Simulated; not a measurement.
Program: an electronic-structure code.

Input:

```yaml
crystal:
  lattice:
    - [6.671089, 0.0, 0.0]
    - [0.0, 11.832252, 0.0]
    - [0.0, 0.0, 6.144889]
  atoms:
    - { symbol: Na, position: [0.25446881, 0.15860188, 0.01631241] }
    - { symbol: Na, position: [0.067905, 0.45061258, 0.31093571] }
    - { symbol: Na, position: [0.34888767, 0.83419325, 0.50390275] }
    - { symbol: Na, position: [0.21175704, 0.68504977, 0.03796075] }
    - { symbol: Zn, position: [-0.0367761, 0.03141015, 0.25454616] }
    - { symbol: Zn, position: [-0.00226882, -0.0230679, 0.75959797] }
    - { symbol: Se, position: [0.16491106, 0.15279975, 0.48920502] }
    - { symbol: Se, position: [0.30369176, 0.36746559, -0.01349782] }
    - { symbol: Se, position: [0.73934687, 0.37868183, 0.53619872] }
    - { symbol: Se, position: [0.72626977, 0.08497825, 0.01515041] }
    - { symbol: Na, position: [0.83060866, 0.65469895, 0.49829765] }
    - { symbol: Na, position: [0.64926997, 0.8217982, -0.0319447] }
    - { symbol: Na, position: [0.83042262, 0.28742093, -0.0399462] }
    - { symbol: Na, position: [0.60144023, 0.14313824, 0.59207841] }
    - { symbol: Zn, position: [0.48366193, 0.46990073, 0.71685689] }
    - { symbol: Zn, position: [0.54948695, 0.5023759, 0.26374912] }
    - { symbol: Se, position: [0.76961216, 0.60341616, 0.03032384] }
    - { symbol: Se, position: [0.74234819, 0.89316931, 0.52971009] }
    - { symbol: Se, position: [0.29681503, 0.9147509, -0.01428] }
    - { symbol: Se, position: [0.32163525, 0.61044505, 0.46425855] }
basis:
  ecutwfc: 420.0
kpoints:
  mp_grid: { grid: [2, 1, 2] }
hamiltonian:
  xc: pbe
scf:
  occupations: { method: fermi_dirac, width: 0.05 }
  lower_state_search: "off"
  max_iter: 55
md:
  timestep: 2
  n_steps: 25
  ensemble: nvt_langevin
  temperature: 2400.0
  initial_velocities: maxwell_boltzmann
  seed: 551532
  friction: 0.01
  dt: 0.5
```

Run as:

```bash
$ dft run input.yaml --threads 2 --pin off --max-ram 5120MiB --backend cpu --events-out ev --progress --plain --runs-dir out
```

Q: What happens when this is run?

A: The input was rejected before any iteration.

```
Error: YAML parse error: error: line 45 column 3: unknown field `dt`, expected one of timestep, n_steps, ensemble, temperature, temperature_schedule, friction, pressure, stress_2d, fix_cell, beads, quantum_up_to, nose_hoover, initial_velocities, initial_site_velocities, seed, constraints, density_extrapolation, masses
  --> <input>:45:3
   |
43 |   seed: 551532
44 |   friction: 0.01
45 |   dt: 0.5
   |   ^ unknown field `dt`, expected one of timestep, n_steps, ensemble, temperature, temperature_schedule, friction, pressure, stress_2d, fix_cell, beads, quantum_up_to, nose_hoover, initial_velocities, initial_site_velocities, seed, constraints, density_extrapolation, masses
46 | checkpoint: { write: ck, compress: false, write_wavefunctions: fals…
```

The PBE dynamics run behind this (20 atoms in its input) lasted 0.03 s of wall time on 2 threads of Intel Xeon Platinum 8581C (Emerald Rapids). The host was shared with other jobs. The program was a development build.
